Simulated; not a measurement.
# TaNbCN (R3m): further runs

Runs on TaNbCN. Level: r2SCAN. Tasks: single point, equation of state.

Program: an electronic-structure code. These are calculated values, not measurements. Logs are shortened: lines on timing, memory, paths and dates and some standing lists are left out, and cuts for length are marked.

### 1 The structure

The structure is trigonal, space group R3m (No. 160). Conventional cell: a = 3.165 Å, b = 3.165 Å, c = 15.575 Å, α = 90.00°, β = 90.00°, γ = 120.00°. Ta (site symmetry 3m) is surrounded by 3 C at 2.17 Å and 3 N at 2.26 Å. Nb (site symmetry 3m) is surrounded by 3 C at 2.19 Å and 3 N at 2.35 Å. N (site symmetry 3m) has 3 Ta at 2.26 Å and 3 Nb at 2.35 Å as nearest neighbours. C (site symmetry 3m) is surrounded by 3 Ta at 2.17 Å and 3 Nb at 2.19 Å.

The cell comes from a database or a generator and needn't be the stable form of this composition.

### 2 Single point, r2SCAN, 10.58 Å³/atom (volume scaled by 0.94)

Contents of input.yaml:

```yaml
crystal:
  lattice:
    - [1.5501482582, 0.8949785141, 5.0857929966]
    - [-1.5501482582, 0.8949785141, 5.0857929966]
    - [0.0, -1.7899570283, 5.0857929966]
  atoms:
    - { symbol: Ta, position: [0.255902, 0.255902, 0.255902] }
    - { symbol: Nb, position: [0.742451, 0.742451, 0.742451] }
    - { symbol: "N", position: [0.503931, 0.503931, 0.503931] }
    - { symbol: C, position: [0.997717, 0.997717, 0.997717] }
hamiltonian:
  xc: r2scan
  pseudopotentials: { kind: paw }
kpoints:
  mp_grid: { grid: [10, 10, 10] }
scf:
  occupations: { method: fermi_dirac, width: 0.05 }
output:
  forces: true
  stress: true
  eigenvalues: true
  write_density: true
  write_potential: true
  elf: true
  volumetric_format: npy
```

Potentials or basis: built-in PAW.

On the command line:

```console
dft run input.yaml --threads 2 --pin off --max-ram 5632MiB --backend cpu --events-out ev --progress --plain --runs-dir out
```

What it wrote:

```text
Warning: RAYON_NUM_THREADS=2 ignored (pool sized by the plan → 2); use --threads N
basis.fft_grid_basis auto: the FFT boxes are laid along the combinations [[1, -1, 0], [0, 1, 0], [0, -1, 1]] of the cell's own vectors, 3.100, 5.392 and 3.100 Å long. The dense box has 24×40×24 points. Along the cell's own vectors, as sized, it would have 40×40×40, 2.78 times as many. Of the 6 symmetry operations that the crystal satisfies within crystal.symmetry.tolerance (time reversal apart; of a slab, those that keep its plane) the dense box along the cell's own vectors carries 6, and the one as laid loses 4 of those. basis.fft_grid_basis: typed keeps the cell's own vectors: state it where this run's energies or levels are differenced outside the engine with another run's, or held beside a run that keeps those vectors. Those combinations have planes normal to reciprocal vector 3, as the cell's own vectors have. Each planar average written beside output.write_density, output.write_potential has a row for each plane of the box: 24. The volumetric files lie along those combinations, not along the cell's own vectors: a cube or XSF file states them, and fields.json those of NumPy files.
Engine: dft, x86_64-unknown-linux-gnu
Pseudopotentials: kind: paw
Pseudopotential: Ta, paw, valence charge 13, recommended cutoff 500 eV (meta_gga), Ta.paw
Pseudopotential: Nb, paw, valence charge 13, recommended cutoff 500 eV (meta_gga), Nb.paw
Pseudopotential: N, paw, valence charge 5, recommended cutoff 500 eV (meta_gga), N.paw
Pseudopotential: C, paw, valence charge 4, recommended cutoff 500 eV (meta_gga), C.paw
Functional definition: r2SCAN
  parameter k0 = 0.174
  parameter k1 = 0.065
  parameter a1 = 4.9479
  exchange = r2scan_x(k0 = k0, k1 = k1, a1 = a1)
  correlation = r2scan_c
Crystal: 4 atoms, lattice volume = 42.335 Å³
Basis set: ecut = 500 eV, 1081 PW (Γ), FFT grids on a1−a2, a2, −a2+a3, exchange–correlation on 96×160×96 points (64 copies of the dense FFT grid, shifted against one another)
Bands: 22, of which v1, the nominal top of the filled ones, is band 18 counted from 1 (17 counted from 0)
Symmetry: 6 space group operations
Space group: R3m (ITA 160), of the structure as read, at distance tolerance 3.5e-5 Å
k-points: 116 of 1000 (time reversal used)
Non-local potential: Ta, projectors of the file, l = 0: 3, l = 1: 2, l = 2: 2, l = 3: 1
Non-local potential: Nb, projectors of the file, l = 0: 3, l = 1: 2, l = 2: 2, l = 3: 1
Non-local potential: N, projectors of the file, l = 0: 2, l = 1: 2, l = 2: 1
Non-local potential: C, projectors of the file, l = 0: 2, l = 1: 2, l = 2: 1
PAW form: soft (Blöchl's): semilocal exchange-correlation on the pseudo side does not see the compensation charge
PAW frozen core: Ta, regenerated for the run's functional (the file was generated under x = pbe(κ = 0.804, μ = 0.2195149727645171), c = pbe(β = 0.06672455060314922))
PAW frozen core: Nb, regenerated for the run's functional (the file was generated under x = pbe(κ = 0.804, μ = 0.2195149727645171), c = pbe(β = 0.06672455060314922))
PAW frozen core: N, regenerated for the run's functional (the file was generated under x = pbe(κ = 0.804, μ = 0.2195149727645171), c = pbe(β = 0.06672455060314922))
PAW frozen core: C, regenerated for the run's functional (the file was generated under x = pbe(κ = 0.804, μ = 0.2195149727645171), c = pbe(β = 0.06672455060314922))
PAW one-centre angular grid: Ta, 590 points (default); XC on 160 Gauss nodes
PAW one-centre angular grid: Nb, 590 points (default); XC on 160 Gauss nodes
PAW one-centre angular grid: N, 302 points (default); XC on 160 Gauss nodes
PAW one-centre angular grid: C, 302 points (default); XC on 239 of its mesh's 2573 points in the sphere
Initial density: superposition of atomic densities (neutral atoms: chi_scale 0, normalization atom), corrected by the library's trained network
Initial wavefunctions: pseudopotential atomic-orbital guess
Functional: x = r2scan, c = r2scan; τ floored in thin density (d = 2e-4 eV/Å³)
SCF iter   1: F=—  HF=-15147.984907 eV  |F-HF|=—  |Δ(HF+E_count)|=         —  Δρ=1.22e-2  dr2=1.16e-1  dr2_τ=3.33e-1  ethr=1.77e-3  ⟨swp⟩=6.0  Hψ=12125  notcnv=0
preconditioner: auto → Kerker (q_TF=auto, 2.643 Å⁻¹)  [metal: Δε(μ)=0.017 eV  Ē_g=9.449 eV  σ=0.050 eV  W_gap=0.08  n_scr=16 (ndim 8)  ℏωp=24.9 eV  f_vac=0.000  D(μ)=1.34/eV (n_scr^D=8)]
SCF iter   2: F=—  HF=-15148.057727 eV  |F-HF|=—  |Δ(HF+E_count)|=   7.28e-2  Δρ=7.15e-3  dr2=2.81e-2  dr2_τ=2.34e-3  ethr=3.31e-4  ⟨swp⟩=2.0  Hψ=4985  notcnv=0  defer=11
SCF iter   3: F=—  HF=-15148.057973 eV  |F-HF|=—  |Δ(HF+E_count)|=   2.45e-4  Δρ=3.32e-3  dr2=8.44e-3  dr2_τ=5.00e-4  ethr=8.03e-5  ⟨swp⟩=2.3  Hψ=3662  notcnv=0  defer=11
SCF iter   4: F=—  HF=-15148.058057 eV  |F-HF|=—  |Δ(HF+E_count)|=   8.44e-5  Δρ=1.31e-3  dr2=1.05e-3  dr2_τ=2.08e-4  ethr=2.41e-5  ⟨swp⟩=2.1  Hψ=3422  notcnv=0  defer=11
SCF iter   5: F=—  HF=-15148.057972 eV  |F-HF|=—  |Δ(HF+E_count)|=   8.51e-5  Δρ=4.77e-4  dr2=1.39e-4  dr2_τ=8.41e-6  ethr=3.01e-6  ⟨swp⟩=2.0  Hψ=3659  notcnv=0  defer=11
SCF iter   6: F=—  HF=-15148.057980 eV  |F-HF|=—  |Δ(HF+E_count)|=   7.90e-6  Δρ=1.30e-4  dr2=7.32e-6  dr2_τ=1.34e-6  ethr=3.97e-7  ⟨swp⟩=2.1  Hψ=3707  notcnv=0  defer=11
SCF iter   7: F=—  HF=-15148.057981 eV  |F-HF|=—  |Δ(HF+E_count)|=   4.66e-7  Δρ=3.86e-5  dr2=5.63e-7  dr2_τ=2.78e-8  ethr=2.09e-8  ⟨swp⟩=2.0  Hψ=4154  notcnv=0  defer=11
SCF iter   8: F=-15148.057981 eV  HF=-15148.057981 eV  |F-HF|=1.73e-8  |Δ(HF+E_count)|=   4.43e-7  Δρ=8.70e-6  dr2=2.87e-8  dr2_τ=1.64e-9  ethr=2.86e-10  ⟨swp⟩=11.2  Hψ=19150  notcnv=0
SCF 1 converged in 8 iterations: F = -15148.057981 eV  dr2 = 2.87e-8
SCF converged after 8 iterations
Free energy (F): -15148.057981 eV
Harris-Foulkes:  -15148.057981 eV  (|F-HF|=1.73e-8)
Internal energy: -15148.047475 eV  (E = F + TS)
E sigma→0 (E₀):  -15148.052728 eV
Entropy (-TS):   -0.010506 eV (-2.626 meV/atom)
Fermi energy:    20.783174 eV
--- Per-component energies (eV) ---
  E_band       = -86.278582
  E_kinetic    = 992.804056
  E_local      = -1264.593222  (includes V_loc(G=0)·N_el)
  E_nonlocal   = 204.820899
  E_hartree    = 408.502086
  E_xc         = -486.594078
  E_vxc        = -615.471232  (∫ρ·V_xc dr)
  E_paw        = -11742.977211  (= ΣΔE_a)
  E_vpaw       = -254.918584  (= ΣTr[D̂ρ^β])
  E_aug_tail   = 0.000091  (compensation charges beyond the density's cutoff)
  E_vtau       = 34.074068  (kinetic-family band-sum trace: ∫τ·v_τ [+ j·A + Jᵃ·Aᵃ] dr)
  E_ewald      = -3259.007047
  E_core_change = -1.003049  (= ΣΔE_core)
  E_smearing   = -0.010506  (= −TS)
  E_closure    = -0.000000  (closes the sum)
  Σ components = -15148.057981   (vs F -15148.057981, Δ=0.00e0)
--- Forces (eV/Å), atoms counted from 1 ---
  atom   1  Ta     0.00000000     0.00000000    -0.26958512
  atom   2  Nb     0.00000000    -0.00000000     0.41466646
  atom   3  N      0.00000000     0.00000000    -0.34197198
  atom   4  C      0.00000000    -0.00000000     0.19695949
  max |Σ_I F_I| component: 6.89e-5 eV/Å
--- Stress (GPa, compression-positive) ---
       15.243804       0.000000      -0.000000
        0.000000      15.243804       0.000000
       -0.000000       0.000000      14.943436
  P = ⅓ Tr σ = 15.1437 GPa (151.437 kbar)
--- Band table (eV; the first three rows and the last of 116) ---
  k-point 0: bands = ["-50.0709", "-37.0041", "-16.2215", "-15.7381", "-15.7381", "-12.5096", "-12.0413", "-12.0413", "2.8643", "7.8737", "11.5088", "14.1010", "14.1010", "18.2499", "18.4584", "18.4584", "19.0675", "19.0675", "19.3677", "21.2648", "21.2648", "23.3162"]
  k-point 1: bands = ["-50.0668", "-36.9949", "-16.2038", "-15.8074", "-15.7532", "-12.5014", "-12.1231", "-12.0589", "3.0287", "7.7419", "11.8070", "14.2392", "14.3016", "16.9842", "17.6337", "17.7177", "19.0246", "19.8362", "19.9771", "21.6223", "22.4143", "22.8500"]
  k-point 2: bands = ["-50.0561", "-36.9705", "-16.1577", "-15.9845", "-15.7926", "-12.4801", "-12.3320", "-12.1045", "3.4146", "7.5611", "12.4915", "14.5876", "14.6727", "15.1517", "16.6312", "16.8855", "18.7596", "20.8784", "20.9601", "22.2636", "22.2854", "23.4294"]
  k-point 115: bands = ["-50.0708", "-37.0048", "-16.1716", "-15.7378", "-15.7378", "-12.5984", "-12.0423", "-12.0423", "3.3699", "6.7899", "13.8251", "15.0806", "15.1822", "15.1822", "15.8418", "15.8418", "20.0893", "20.0893", "20.5771", "21.7188", "21.7235", "21.7235"]
```

Run time: 7.5 s. Hardware: 2 threads of Intel Xeon 6975P-C (Granite Rapids), shared host; peak memory 0.57 GiB.

Results:

```yaml
Free_energy: -15148.0580 eV
Pressure: 15.1 GPa
Largest_force: 0.415 eV/Å
Band_gap_on_the_k_mesh: none (metal or under the smearing width)
```

Caveat: the PAW data sets come from PBE, with cores solved anew for the run's functional, which leaves a small shift of forces and pressure.

### 3 Single point, r2SCAN, 10.81 Å³/atom (volume scaled by 0.96)

input.yaml, as its differences from that of step 2:

```diff
@@ -2,5 +2,5 @@
   lattice:
-    - [1.5501482582, 0.8949785141, 5.0857929966]
-    - [-1.5501482582, 0.8949785141, 5.0857929966]
-    - [0.0, -1.7899570283, 5.0857929966]
+    - [1.5610651549, 0.9012813873, 5.1216096203]
+    - [-1.5610651549, 0.9012813873, 5.1216096203]
+    - [0.0, -1.8025627748, 5.1216096203]
   atoms:
```

Potentials or basis: built-in PAW.

On the command line:

```console
dft run input.yaml --threads 2 --pin off --max-ram 5632MiB --backend cpu --events-out ev --progress --plain --runs-dir out
```

It took 8.2 s on 2 threads of Intel Xeon 6975P-C (Granite Rapids), shared host; peak memory 0.58 GiB.

Results (log left out):

| Item | Value |
| --- | --- |
| Free energy | -15148.1206 eV |
| Pressure | 7.3 GPa |
| Largest force | 0.265 eV/Å |
| Band gap on the k mesh | none (metal or under the smearing width) |

Caveat: the PAW data sets come from PBE, with cores solved anew for the run's functional, which leaves a small shift of forces and pressure.

### 4 Single point, r2SCAN, 11.03 Å³/atom (volume scaled by 0.98)

input.yaml, as its differences from that of step 3:

```diff
@@ -2,5 +2,5 @@
   lattice:
-    - [1.5610651549, 0.9012813873, 5.1216096203]
-    - [-1.5610651549, 0.9012813873, 5.1216096203]
-    - [0.0, -1.8025627748, 5.1216096203]
+    - [1.5718314617, 0.9074973175, 5.1569321821]
+    - [-1.5718314617, 0.9074973175, 5.1569321821]
+    - [0.0, -1.814994635, 5.1569321821]
   atoms:
@@ -21,5 +21 @@
   eigenvalues: true
-  write_density: true
-  write_potential: true
-  elf: true
-  volumetric_format: npy
```

On the command line:

```console
dft run input.yaml --threads 2 --pin off --max-ram 5632MiB --backend cpu --events-out ev --progress --plain --runs-dir out
```

It took 5.4 s on 2 threads of Intel Xeon 6975P-C (Granite Rapids), shared host; peak memory 0.58 GiB.

Results (log left out):

```yaml
Free_energy: -15148.1415 eV
Pressure: 0.2 GPa
Largest_force: 0.193 eV/Å
Band_gap_on_the_k_mesh: none (metal or under the smearing width)
```

Caveat: the PAW data sets come from PBE, with cores solved anew for the run's functional, which leaves a small shift of forces and pressure.

### 5 Single point, r2SCAN, 11.26 Å³/atom

input.yaml, as its differences from that of step 4:

```diff
@@ -2,5 +2,5 @@
   lattice:
-    - [1.5718314617, 0.9074973175, 5.1569321821]
-    - [-1.5718314617, 0.9074973175, 5.1569321821]
-    - [0.0, -1.814994635, 5.1569321821]
+    - [1.5824522667, 0.9136292421, 5.1917773755]
+    - [-1.5824522667, 0.9136292421, 5.1917773755]
+    - [0.0, -1.8272584843, 5.1917773755]
   atoms:
@@ -21 +21,5 @@
   eigenvalues: true
+  write_density: true
+  write_potential: true
+  elf: true
+  volumetric_format: npy
```

On the command line:

```console
dft run input.yaml --threads 2 --pin off --max-ram 5632MiB --backend cpu --events-out ev --progress --plain --runs-dir out
```

Run time: 7.7 s. Hardware: 2 threads of Intel Xeon 6975P-C (Granite Rapids), shared host; peak memory 0.58 GiB.

Results (log left out):

| Property | Result |
| --- | --- |
| Free energy | -15148.1247 eV |
| Pressure | -6.1 GPa |
| Largest force | 0.152 eV/Å |
| Band gap on the k mesh | none (metal or under the smearing width) |

Caveat: the PAW data sets come from PBE, with cores solved anew for the run's functional, which leaves a small shift of forces and pressure.

### 6 Single point, r2SCAN, 11.48 Å³/atom (volume scaled by 1.02)

input.yaml, as its differences from that of step 5:

```diff
@@ -2,5 +2,5 @@
   lattice:
-    - [1.5824522667, 0.9136292421, 5.1917773755]
-    - [-1.5824522667, 0.9136292421, 5.1917773755]
-    - [0.0, -1.8272584843, 5.1917773755]
+    - [1.5929323885, 0.9196799432, 5.2261610092]
+    - [-1.5929323885, 0.9196799432, 5.2261610092]
+    - [0.0, -1.8393598865, 5.2261610092]
   atoms:
@@ -21,5 +21 @@
   eigenvalues: true
-  write_density: true
-  write_potential: true
-  elf: true
-  volumetric_format: npy
```

Potentials or basis: built-in PAW.

On the command line:

```console
dft run input.yaml --threads 2 --pin off --max-ram 5632MiB --backend cpu --events-out ev --progress --plain --runs-dir out
```

Wall time 6.3 s (2 threads of Intel Xeon 6975P-C (Granite Rapids), shared host); peak memory 0.59 GiB.

Results (log left out):

```yaml
Free_energy: -15148.0741 eV
Pressure: -11.8 GPa
Largest_force: 0.274 eV/Å
Band_gap_on_the_k_mesh: none (metal or under the smearing width)
```

Caveat: the PAW data sets come from PBE, with cores solved anew for the run's functional, which leaves a small shift of forces and pressure.

### 7 Single point, r2SCAN, 11.71 Å³/atom (volume scaled by 1.04)

input.yaml, as its differences from that of step 6:

```diff
@@ -2,5 +2,5 @@
   lattice:
-    - [1.5929323885, 0.9196799432, 5.2261610092]
-    - [-1.5929323885, 0.9196799432, 5.2261610092]
-    - [0.0, -1.8393598865, 5.2261610092]
+    - [1.6032763951, 0.9256520582, 5.2600980705]
+    - [-1.6032763951, 0.9256520582, 5.2600980705]
+    - [0.0, -1.8513041166, 5.2600980705]
   atoms:
```

On the command line:

```console
dft run input.yaml --threads 2 --pin off --max-ram 5632MiB --backend cpu --events-out ev --progress --plain --runs-dir out
```

Wall time 6 s (2 threads of Intel Xeon 6975P-C (Granite Rapids), shared host); peak memory 0.59 GiB.

It converged, with:

```yaml
Free_energy: -15147.9932 eV
Pressure: -16.9 GPa
Largest_force: 0.404 eV/Å
Band_gap_on_the_k_mesh: none (metal or under the smearing width)
```

Caveat: the PAW data sets come from PBE, with cores solved anew for the run's functional, which leaves a small shift of forces and pressure.

### 8 Single point, r2SCAN, 11.93 Å³/atom (volume scaled by 1.06)

input.yaml, as its differences from that of step 7:

```diff
@@ -2,5 +2,5 @@
   lattice:
-    - [1.6032763951, 0.9256520582, 5.2600980705]
-    - [-1.6032763951, 0.9256520582, 5.2600980705]
-    - [0.0, -1.8513041166, 5.2600980705]
+    - [1.613488622, 0.9315480902, 5.2936027832]
+    - [-1.613488622, 0.9315480902, 5.2936027832]
+    - [0.0, -1.8630961805, 5.2936027832]
   atoms:
@@ -21 +21,5 @@
   eigenvalues: true
+  write_density: true
+  write_potential: true
+  elf: true
+  volumetric_format: npy
```

On the command line:

```console
dft run input.yaml --threads 2 --pin off --max-ram 5632MiB --backend cpu --events-out ev --progress --plain --runs-dir out
```

Wall time 8.9 s (2 threads of Intel Xeon 6975P-C (Granite Rapids), shared host); peak memory 0.6 GiB.

It converged, with:

* Free energy: -15147.8850 eV
* Pressure: -21.5 GPa
* Largest force: 0.534 eV/Å
* Band gap on the k mesh: none (metal or under the smearing width)

Caveat: the PAW data sets come from PBE, with cores solved anew for the run's functional, which leaves a small shift of forces and pressure.

### 9 Equation of state, r2SCAN

Potentials or basis: built-in PAW.

No new run: the results of the series are fitted here.

What came out:

| Quantity | Value |
| --- | --- |
| Equilibrium volume | 11.04 Å³/atom |
| Bulk modulus at fixed shape and positions | 326 GPa |
| Pressure derivative of the bulk modulus | 4.3 |

Energy against volume, from the lowest point:
```csv
volume (Å³/atom),energy (meV/atom)
10.584,20.87
10.809,5.21
11.034,0.00
11.259,4.20
11.484,16.84
11.710,37.07
11.935,64.12
```

Caveat: the cell was scaled at fixed shape and fractional positions, which overstates the stiffness of a crystal with free parameters, most of all of layers and chains; the PAW data sets were made with another functional, which shifts forces and pressure a little. Spin-orbit coupling is left out, which matters for the levels of Ta.
